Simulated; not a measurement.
# KLuO3 (Pm-3m): a series of runs

Aim: see how the results for KLuO3 move with the level of theory and the settings. Levels: r2SCAN, r2SCAN+D3(BJ). Tasks: relaxation of cell and atoms.

Program: an electronic-structure code. These are calculated values, not measurements. Logs are shortened: lines on timing, memory, paths and dates and some standing lists are left out, and cuts for length are marked.

## (1) The crystal as given

It takes space group Pm-3m (No. 221, cubic). The conventional cell has a = 4.376 Å, b = 4.376 Å, c = 4.376 Å, α = 90.00°, β = 90.00°, γ = 90.00°. Around Lu (site symmetry m-3m) lie 6 O at 2.19 Å. K (site symmetry m-3m) has 12 O at 3.09 Å as nearest neighbours. O (site symmetry 4/mmm) has 2 Lu at 2.19 Å as nearest neighbours.

The cell comes from a database or a generator and needn't be the stable form of this composition.

## (2) Relaxation of cell and atoms, r2SCAN

The input, input.yaml:

```yaml
crystal:
  lattice:
    - [4.375635, 0.0, 0.0]
    - [0.0, 4.375635, 0.0]
    - [0.0, 0.0, 4.375635]
  atoms:
    - { symbol: Lu, position: [0.5, 0.5, 0.5] }
    - { symbol: K, position: [0.0, 0.0, 0.0] }
    - { symbol: O, position: [0.0, 0.5, 0.5] }
    - { symbol: O, position: [0.5, 0.0, 0.5] }
    - { symbol: O, position: [0.5, 0.5, 0.0] }
hamiltonian:
  xc: r2scan
  pseudopotentials: { kind: paw }
kpoints:
  mp_grid: { grid: [6, 6, 6] }
scf:
  occupations: { method: fermi_dirac, width: 0.05 }
output:
  forces: true
  stress: true
  eigenvalues: true
  write_density: true
  write_potential: true
  elf: true
  volumetric_format: npy
relax:
  f_tol: 0.01
  max_steps: 40
  cell: { stress_tol: 0.05 }
```

Potentials or basis: built-in PAW.

Launch:

```console
$ dft run input.yaml --threads 2 --pin off --max-ram 5632MiB --backend cpu --events-out ev --progress --plain --runs-dir out
```

The log of the run:

```text
Warning: RAYON_NUM_THREADS=2 ignored (pool sized by the plan → 2); use --threads N
Engine: dft, aarch64-unknown-linux-gnu
Pseudopotentials: kind: paw
Pseudopotential: Lu, paw, valence charge 25, recommended cutoff 500 eV (meta_gga), Lu.paw
Pseudopotential: K, paw, valence charge 9, recommended cutoff 500 eV (meta_gga), K.paw
Pseudopotential: O, paw, valence charge 6, recommended cutoff 500 eV (meta_gga), O.paw
Functional definition: r2SCAN
  parameter k0 = 0.174
  parameter k1 = 0.065
  parameter a1 = 4.9479
  exchange = r2scan_x(k0 = k0, k1 = k1, a1 = a1)
  correlation = r2scan_c
Crystal: 5 atoms, lattice volume = 83.777 Å³
Basis set: ecut = 500 eV, 2103 PW (Γ), exchange–correlation on 128×128×128 points (64 copies of the dense FFT grid, shifted against one another)
Bands: 32, of which v1, the nominal top of the filled ones, is band 26 counted from 1 (25 counted from 0)
Symmetry: 48 space group operations
Space group: Pm-3m (ITA 221), of the structure as read, at distance tolerance 4.4e-5 Å
k-points: 20 of 216
Non-local potential: Lu, projectors of the file, l = 0: 3, l = 1: 2, l = 2: 2, l = 3: 3
Non-local potential: K, projectors of the file, l = 0: 3, l = 1: 2, l = 2: 2
Non-local potential: O, projectors of the file, l = 0: 2, l = 1: 2, l = 2: 1
PAW form: soft (Blöchl's): semilocal exchange-correlation on the pseudo side does not see the compensation charge
PAW frozen core: Lu, regenerated for the run's functional (the file was generated under x = pbe(κ = 0.804, μ = 0.2195149727645171), c = pbe(β = 0.06672455060314922))
PAW frozen core: K, regenerated for the run's functional (the file was generated under x = pbe(κ = 0.804, μ = 0.2195149727645171), c = pbe(β = 0.06672455060314922))
PAW frozen core: O, regenerated for the run's functional (the file was generated under x = pbe(κ = 0.804, μ = 0.2195149727645171), c = pbe(β = 0.06672455060314922))
PAW one-centre angular grid: Lu, 974 points (default); XC on 160 Gauss nodes
PAW one-centre angular grid: K, 302 points (default); XC on 160 Gauss nodes
PAW one-centre angular grid: O, 302 points (default); XC on 160 Gauss nodes
Initial density: superposition of atomic densities (neutral atoms: chi_scale 0, normalization atom), corrected by the library's trained network
Initial wavefunctions: pseudopotential atomic-orbital guess
Functional: x = r2scan, c = r2scan; τ floored in thin density (d = 2e-4 eV/Å³)
SCF iter   1: F=—  HF=-17994.050444 eV  |F-HF|=—  |Δ(HF+E_count)|=         —  Δρ=2.05e-2  dr2=2.91e-1  dr2_τ=1.22e-1  ethr=1.77e-3  ⟨swp⟩=7.0  Hψ=2612  notcnv=0  defer=1
preconditioner: auto → LDOS  [metal: Δε(μ)=0.025 eV  Ē_g=15.586 eV  σ=0.050 eV  W_gap=0.12  n_scr=26 (ndim 8)  ℏωp=28.7 eV  f_vac=0.070  D(μ)=9.90/eV (n_scr^D=146)  β→1.0]
SCF iter   2: F=—  HF=-17994.491847 eV  |F-HF|=—  |Δ(HF+E_count)|=   4.41e-1  Δρ=9.20e-2  dr2=6.55e0  dr2_τ=5.33e-2  ethr=5.59e-4  ⟨swp⟩=2.0  Hψ=1420  notcnv=0  defer=20  recentre
SCF iter   3: F=—  HF=-17994.145613 eV  |F-HF|=—  |Δ(HF+E_count)|=   3.46e-1  Δρ=2.81e-2  dr2=5.96e-1  dr2_τ=5.71e-3  ethr=5.59e-4  ⟨swp⟩=2.0  Hψ=1276  notcnv=0  defer=20
SCF iter   4: F=—  HF=-17994.171130 eV  |F-HF|=—  |Δ(HF+E_count)|=   2.55e-2  Δρ=3.60e-2  dr2=9.60e-1  dr2_τ=6.86e-3  ethr=5.59e-4  ⟨swp⟩=1.8  Hψ=781  notcnv=0  defer=20
SCF iter   5: F=—  HF=-17994.269702 eV  |F-HF|=—  |Δ(HF+E_count)|=   9.86e-2  Δρ=5.88e-2  dr2=2.56e0  dr2_τ=1.78e-2  ethr=5.59e-4  ⟨swp⟩=1.6  Hψ=649  notcnv=0  defer=20  recentre
SCF iter   6: F=—  HF=-17994.188762 eV  |F-HF|=—  |Δ(HF+E_count)|=   8.09e-2  Δρ=3.97e-2  dr2=1.17e0  dr2_τ=7.96e-3  ethr=5.59e-4  ⟨swp⟩=1.0  Hψ=746  notcnv=0  defer=20
SCF iter   7: F=—  HF=-17994.134352 eV  |F-HF|=—  |Δ(HF+E_count)|=   5.44e-2  Δρ=2.40e-2  dr2=4.33e-1  dr2_τ=3.40e-3  ethr=5.59e-4  ⟨swp⟩=1.9  Hψ=728  notcnv=0  defer=20
SCF iter   8: F=—  HF=-17994.126814 eV  |F-HF|=—  |Δ(HF+E_count)|=   7.54e-3  Δρ=2.15e-2  dr2=3.47e-1  dr2_τ=3.05e-3  ethr=5.59e-4  ⟨swp⟩=1.0  Hψ=638  notcnv=0  defer=20
SCF iter   9: F=—  HF=-17994.107771 eV  |F-HF|=—  |Δ(HF+E_count)|=   1.90e-2  Δρ=1.52e-2  dr2=1.61e-1  dr2_τ=1.17e-3  ethr=5.59e-4  ⟨swp⟩=1.0  Hψ=620  notcnv=0  defer=20
SCF iter  10: F=—  HF=-17994.090059 eV  |F-HF|=—  |Δ(HF+E_count)|=   1.77e-2  Δρ=5.98e-3  dr2=2.39e-2  dr2_τ=3.48e-4  ethr=3.10e-4  ⟨swp⟩=2.1  Hψ=798  notcnv=0  defer=20
SCF iter  11: F=—  HF=-17994.087038 eV  |F-HF|=—  |Δ(HF+E_count)|=   3.02e-3  Δρ=2.86e-3  dr2=4.32e-3  dr2_τ=2.10e-4  ethr=4.60e-5  ⟨swp⟩=1.1  Hψ=694  notcnv=0  defer=19
SCF iter  12: F=—  HF=-17994.087005 eV  |F-HF|=—  |Δ(HF+E_count)|=   3.30e-5  Δρ=1.87e-3  dr2=1.49e-3  dr2_τ=1.50e-4  ethr=8.30e-6  ⟨swp⟩=1.0  Hψ=621  notcnv=0  defer=19
SCF iter  13: F=—  HF=-17994.088537 eV  |F-HF|=—  |Δ(HF+E_count)|=   1.53e-3  Δρ=1.48e-3  dr2=1.76e-3  dr2_τ=2.57e-5  ethr=2.87e-6  ⟨swp⟩=2.0  Hψ=1113  notcnv=0  defer=19
SCF iter  14: F=—  HF=-17994.088419 eV  |F-HF|=—  |Δ(HF+E_count)|=   1.18e-4  Δρ=1.04e-3  dr2=8.90e-4  dr2_τ=6.93e-6  ethr=2.87e-6  ⟨swp⟩=1.0  Hψ=621  notcnv=0  defer=19
SCF iter  15: F=—  HF=-17994.088308 eV  |F-HF|=—  |Δ(HF+E_count)|=   1.11e-4  Δρ=4.68e-4  dr2=1.68e-4  dr2_τ=1.34e-6  ethr=1.71e-6  ⟨swp⟩=1.0  Hψ=621  notcnv=0  defer=19
SCF iter  16: F=—  HF=-17994.088281 eV  |F-HF|=—  |Δ(HF+E_count)|=   2.80e-5  Δρ=1.03e-4  dr2=9.28e-6  dr2_τ=6.72e-8  ethr=3.22e-7  ⟨swp⟩=1.9  Hψ=973  notcnv=0  defer=19
SCF iter  17: F=—  HF=-17994.088279 eV  |F-HF|=—  |Δ(HF+E_count)|=   1.08e-6  Δρ=1.43e-5  dr2=1.36e-7  dr2_τ=7.16e-9  ethr=1.78e-8  ⟨swp⟩=2.4  Hψ=993  notcnv=0  defer=19
[... 64 lines left out ...]
SCF iter   2: F=—  HF=-17994.206025 eV  |F-HF|=—  |Δ(HF+E_count)|=   1.03e-6  Δρ=4.12e-6  dr2=1.10e-8  dr2_τ=1.22e-10  ethr=1.32e-11  ⟨swp⟩=2.9  Hψ=1218  notcnv=0
SCF iter   3: F=—  HF=-17994.206025 eV  |F-HF|=—  |Δ(HF+E_count)|=   2.67e-9  Δρ=1.32e-6  dr2=1.01e-9  dr2_τ=3.53e-11  ethr=1.32e-11  ⟨swp⟩=2.0  Hψ=808  notcnv=0
SCF iter   4: F=—  HF=-17994.206025 eV  |F-HF|=—  |Δ(HF+E_count)|=  9.09e-11  Δρ=1.22e-6  dr2=9.98e-10  dr2_τ=1.41e-11  ethr=1.93e-12  ⟨swp⟩=1.4  Hψ=653  notcnv=0
SCF iter   5: F=—  HF=-17994.206025 eV  |F-HF|=—  |Δ(HF+E_count)|=  1.86e-10  Δρ=4.11e-7  dr2=1.17e-10  dr2_τ=1.99e-12  ethr=1.92e-12  ⟨swp⟩=2.6  Hψ=869  notcnv=0
SCF iter   6: F=-17994.206025 eV  HF=-17994.206025 eV  |F-HF|=2.18e-11  |Δ(HF+E_count)|=  1.82e-11  Δρ=1.42e-7  dr2=1.37e-11  dr2_τ=2.12e-13  ethr=1.00e-12  ⟨swp⟩=5.5  Hψ=2872  notcnv=0
SCF 6 converged in 6 iterations: F = -17994.206025 eV  dr2 = 1.37e-11
relax step   6: F+E_penalty+E_count = -17994.20602457 eV  Δ(F+E_penalty+E_count) = -6.445e-5 eV  max|allowed force component| = 1.507e-29 eV/Å  Δτ_max = 0.0000 Å  P = -0.001 GPa  Ω = 77.450 Å³  stress off target by 1.05e-3 GPa  SCF on the basis re-selected at this cell (its energy is not comparable with the rows above)  (6 SCF iters)
basis re-selected at this cell: Δ(F+E_penalty+E_count) = -6.445e-5 eV, ΔP = -0.001 GPa vs the last step (what re-selecting the basis moved, of the pressure what is left beyond the Pulay correction that the steps carried, after the strain that the cell walked since its last selection, with what the two solves' SCF thresholds leave and, on support functions, any second-order correction that the steps lacked; it is no measure of the basis error at this ecutwfc). This SCF's stress stands 1.05e-3 GPa from its target on what of the cell is left free (relax.cell.stress_tol is 5.00e-2 GPa) and its largest allowed force component is 1.51e-29 eV/Å (relax.f_tol is 1.00e-2 eV/Å): within both
SCF converged after 6 iterations
Free energy (F): -17994.206025 eV
Harris-Foulkes:  -17994.206025 eV  (|F-HF|=2.18e-11)
Internal energy: -17994.139272 eV  (E = F + TS)
E sigma→0 (E₀):  -17994.172648 eV
Entropy (-TS):   -0.066752 eV (-13.350 meV/atom)
Fermi energy:    6.002252 eV
--- Per-component energies (eV) ---
  E_band       = -218.239427
  E_kinetic    = 1205.101466
  E_local      = -9395.929515  (includes V_loc(G=0)·N_el)
  E_nonlocal   = 710.759909
  E_hartree    = 3886.169496
  E_xc         = -571.073488
  E_vxc        = -800.148164  (∫ρ·V_xc dr)
  E_paw        = -8641.868003  (= ΣΔE_a)
  E_vpaw       = 240.980927  (= ΣTr[D̂ρ^β])
  E_aug_tail   = 0.003240  (compensation charges beyond the density's cutoff)
  E_vtau       = 48.654033  (kinetic-family band-sum trace: ∫τ·v_τ [+ j·A + Jᵃ·Aᵃ] dr)
  E_ewald      = -5187.687892
  E_core_change = 0.385515  (= ΣΔE_core)
  E_smearing   = -0.066752  (= −TS)
  E_closure    = 0.000000  (closes the sum)
  Σ components = -17994.206025   (vs F -17994.206025, Δ=0.00e0)
--- Forces (eV/Å), atoms counted from 1 ---
  atom   1  Lu    -0.00000000    -0.00000000     0.00000000
  atom   2  K      0.00000000     0.00000000     0.00000000
  atom   3  O     -0.00000000     0.00000000     0.00000000
  atom   4  O      0.00000000    -0.00000000    -0.00000000
  atom   5  O     -0.00000000    -0.00000000     0.00000000
  max |Σ_I F_I| component: 1.93e-29 eV/Å
--- Stress (GPa, compression-positive) ---
       -0.001048      -0.000000      -0.000000
       -0.000000      -0.001048       0.000000
       -0.000000       0.000000      -0.001048
  P = ⅓ Tr σ = -0.0010 GPa (-0.010 kbar)
--- Band table (eV; the first three rows and the last of 20) ---
  k-point 0: bands = ["-48.4425", "-22.3216", "-18.5525", "-18.5525", "-18.5525", "-11.2458", "-10.8040", "-10.8040", "-5.0555", "-5.0555", "-5.0555", "3.5601", "3.5601", "3.5601", "3.7946", "3.7946", "3.7946", "4.0331", "4.7173", "4.7173", "4.7173", "5.6851", "5.6851", "5.6851", "6.4065", "6.4065", "6.4065", "12.7037", "12.8768", "12.8768", "12.8768", "14.7783"]
  k-point 1: bands = ["-48.4423", "-22.3201", "-18.6291", "-18.5511", "-18.5511", "-11.1820", "-10.8013", "-10.6373", "-5.0513", "-5.0513", "-5.0448", "3.5183", "3.5634", "3.5634", "3.7849", "3.8077", "3.8077", "4.0325", "4.4824", "4.7120", "4.7120", "5.5385", "5.5385", "5.6192", "5.8536", "6.3515", "6.3515", "12.9568", "13.1563", "13.3184", "13.3184", "15.0494"]
  k-point 2: bands = ["-48.4418", "-22.3171", "-18.7737", "-18.5482", "-18.5482", "-11.1484", "-10.7957", "-10.1932", "-5.0429", "-5.0429", "-5.0232", "3.2794", "3.5697", "3.5697", "3.7641", "3.8394", "3.8394", "3.9294", "4.0314", "4.7294", "4.7294", "5.1739", "5.2061", "5.2061", "5.4955", "6.2834", "6.2834", "13.1337", "14.2063", "14.2815", "14.2815", "15.5589"]
  k-point 19: bands = ["-48.4394", "-22.3019", "-18.8333", "-18.8333", "-18.8333", "-9.9328", "-9.9328", "-9.9328", "-5.1654", "-5.1654", "-5.1654", "2.6611", "3.1443", "3.1443", "3.6234", "3.6234", "3.6234", "3.9843", "3.9843", "3.9843", "4.0273", "4.0370", "4.0370", "4.0370", "6.2198", "6.2198", "6.2198", "15.8064", "15.8064", "15.8064", "16.3410", "16.3410"]
--- Relaxed structure (4 steps of the walk, 4 accepted, 2 SCFs on fresh bases) ---
  F+E_penalty+E_count = -17994.20602457 eV   max|allowed force component| = 1.507e-29 eV/Å   (the final SCF, on the basis selected at the relaxed cell)
  cell:  # Å, volume = 77.4505 Å³
    - [4.262601508937564, 3.751551037504303e-34, 1.925929944387236e-34]
    - [5.03550433376246e-34, 4.262601508937564, 2.0061770254033706e-36]
    - [6.419766481290785e-35, 2.0061770254033706e-36, 4.262601508937564]
  atoms:
    - { symbol: Lu, position: [0.5, 0.5, 0.5] }
    - { symbol: K, position: [-3.6495660908749835e-35, -4.722428484555374e-36, -5.5018584291254346e-37] }
    - { symbol: O, position: [1.118711213796077e-35, 0.5, 0.5] }
    - { symbol: O, position: [0.5, -1.2837669666021646e-36, 0.5] }
    - { symbol: O, position: [0.5, 0.5, 3.6679056193947084e-37] }
```

It took 28 s on 2 threads of Arm Neoverse V2, shared host; peak memory 0.53 GiB.

What came out:

```
Free energy                            : -17994.2060 eV
Relaxed volume                         : 15.49 Å³/atom
Relaxed cell                           : a = 4.263 Å, b = 4.263 Å, c = 4.263 Å, α = 90.00°, β = 90.00°, γ = 90.00°
Space group after relaxing (to 0.05 Å) : Pm-3m (No. 221)
Energy gained by relaxing              : 23.5 meV/atom
Ionic steps                            : 6
Pressure after relaxing                : 0.0 GPa
Band gap on the k mesh                 : none (metal or under the smearing width)
```

Step by step:
```
step  energy change (eV)  largest force (eV/Å)  volume (Å³)
   1              0.0000                0.0000        83.78
   2             -0.1204                0.0000        77.77
   3             -0.1210                0.0000        77.39
   4             -0.1177                0.0000        77.39
   5             -0.1177                0.0000        77.45
   6             -0.1177                0.0000        77.45
```

Final structure:
```
Lu K O
1.0
     4.26260    0.00000    0.00000
     0.00000    4.26260    0.00000
     0.00000    0.00000    4.26260
Lu K O
1 1 3
Direct
  0.50000 0.50000 0.50000
  0.00000 0.00000 0.00000
  0.00000 0.50000 0.50000
  0.50000 0.00000 0.50000
  0.50000 0.50000 0.00000
```

Caveat: the plane-wave basis is chosen anew once the cell has moved, so the energies of steps on either side of that aren't comparable; the PAW data sets come from PBE, with cores solved anew for the run's functional, which leaves a small shift of forces and pressure. Spin-orbit coupling is left out, which matters for the levels of Lu.

## (3) Relaxation of cell and atoms, r2SCAN+D3(BJ)

Changes to input.yaml since step 2:

```diff
@@ -14,2 +14,3 @@
   pseudopotentials: { kind: paw }
+  dispersion: d3bj
 kpoints:
@@ -22,6 +23,2 @@
   eigenvalues: true
-  write_density: true
-  write_potential: true
-  elf: true
-  volumetric_format: npy
 relax:
```

Potentials or basis: built-in PAW.

Launch:

```console
$ dft run input.yaml --threads 2 --pin off --max-ram 5632MiB --backend cpu --events-out ev --progress --plain --runs-dir out
```

Run time: 23 s. Hardware: 2 threads of Arm Neoverse V2, shared host; peak memory 0.52 GiB.

Results (log left out):

| Item | Value |
| --- | --- |
| Free energy | -17994.6452 eV |
| Relaxed volume | 15.31 Å³/atom |
| Relaxed cell | a = 4.246 Å, b = 4.246 Å, c = 4.246 Å, α = 90.00°, β = 90.00°, γ = 90.00° |
| Space group after relaxing (to 0.05 Å) | Pm-3m (No. 221) |
| Energy gained by relaxing | 30.9 meV/atom |
| Ionic steps | 5 |
| Pressure after relaxing | 0.0 GPa |
| Band gap on the k mesh | none (metal or under the smearing width) |

The path:
```
step  energy change (eV)  largest force (eV/Å)  volume (Å³)
   1              0.0000                0.0000        83.78
   2             -0.1577                0.0000        76.93
   3             -0.1584                0.0000        76.50
   4             -0.1583                0.0000        76.55
   5             -0.1546                0.0000        76.55
```

Final structure:
```yaml
crystal:
  lattice:
    - [4.24609, 0.00000, 0.00000]
    - [0.00000, 4.24609, 0.00000]
    - [0.00000, 0.00000, 4.24609]
  atoms:
    - { symbol: Lu, position: [0.50000, 0.50000, 0.50000] }
    - { symbol: K, position: [0.00000, 0.00000, 0.00000] }
    - { symbol: O, position: [0.00000, 0.50000, 0.50000] }
    - { symbol: O, position: [0.50000, 0.00000, 0.50000] }
    - { symbol: O, position: [0.50000, 0.50000, 0.00000] }
```

Levels at points of the mesh, in eV from the Fermi level:
| k point | band 22 | band 23 | band 24 | band 25 | band 26 | band 27 | band 28 | band 29 | band 30 | band 31 |
| --- | --- | --- | --- | --- | --- | --- | --- | --- | --- | --- |
| (0.00, 0.00, 0.00) | -0.32 | -0.32 | -0.32 | 0.42 | 0.42 | 0.42 | 6.77 | 6.88 | 6.88 | 6.88 |
| (0.00, 0.00, -0.50) | -1.03 | -1.03 | -1.03 | -0.58 | 0.27 | 0.27 | 7.24 | 8.90 | 8.90 | 9.17 |
| (0.00, -0.50, -0.50) | -1.39 | -1.39 | -0.63 | -0.63 | -0.08 | 0.19 | 8.83 | 8.83 | 9.98 | 10.03 |
| (-0.50, -0.50, -0.50) | -1.98 | -1.98 | -1.98 | 0.22 | 0.22 | 0.22 | 9.84 | 9.84 | 9.84 | 10.41 |

Caveat: the plane-wave basis is chosen anew once the cell has moved, so the energies of steps on either side of that aren't comparable; pairwise dispersion overbinds metals, which lowers pressure and volume; the PAW data sets come from PBE, with cores solved anew for the run's functional, which leaves a small shift of forces and pressure; the dispersion damping was fitted for another functional or another form of the correction. The run has no spin-orbit coupling, so splittings on Lu are missing.
